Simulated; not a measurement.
Runs of the program on Al2Pd. It takes space group Fm-3m (No. 225, cubic). The conventional cell has a = 5.899 Å, b = 5.899 Å, c = 5.899 Å, α = 90.00°, β = 90.00°, γ = 90.00°. Around Pd (site symmetry m-3m) lie 8 Al at 2.55 Å. Al (site symmetry -43m) has 4 Pd at 2.55 Å as nearest neighbours. The cell comes from a database or a generator and needn't be the stable form of this composition.

| task | level | potentials or basis | cutoff (eV) | basis error allowed | pressure (GPa) | V0 of scaled cells (Å³/atom) | B0 (GPa) |
| --- | --- | --- | --- | --- | --- | --- | --- |
| equation of state | PBEsol | all-electron LAPW, scalar-relativistic | - | 0.001 eV/atom | - | 17.01 | 119 |
| single point | PBEsol | all-electron LAPW, scalar-relativistic | 254 | 0.001 eV/atom | -0.7 | - | - |
| band structure | r2SCAN | all-electron LAPW, scalar-relativistic | 233 | 0.002 eV/atom | 0.2 | - | - |
| equation of state | LDA | all-electron LAPW, scalar-relativistic | - | 0.002 eV/atom | - | 16.59 | (c) |
| band structure | PBEsol | all-electron PAW datasets made for the crystal | 240 | - | -0.7 | - | - |
| band structure | LDA | all-electron LAPW, scalar-relativistic | 233 | 0.002 eV/atom | -3.6 | - | - |
| band structure | PBEsol | all-electron LAPW, scalar-relativistic | 233 | 0.002 eV/atom | -0.7 | - | - |
| equation of state | r2SCAN | all-electron LAPW, scalar-relativistic | - | 0.002 eV/atom | - | (b) | (a) |

Alike in all rows: no spin polarisation; cell as given; k mesh 8 × 8 × 8; smearing fermi-dirac 0.05 eV.

Task: Estimate the missing entries.

Result: (a) 120; (b) 17.14; (c) 126.

Not every run made on this cell is shown here.

Wall time of the runs with 3 atoms in the input: PBEsol single point, 6.9 s; PBEsol band structure (2 runs), 6.5 to 7.5 s each; LDA band structure, 8.4 s; r2SCAN band structure, 10 s; LDA equation of state, 36 s; PBEsol equation of state, 44 s; r2SCAN equation of state, 47 s. They ran on 2 threads of Arm Neoverse V1 or Arm Neoverse V2. Each time covers all that its run computed. The hosts were shared, and the program was a development build.
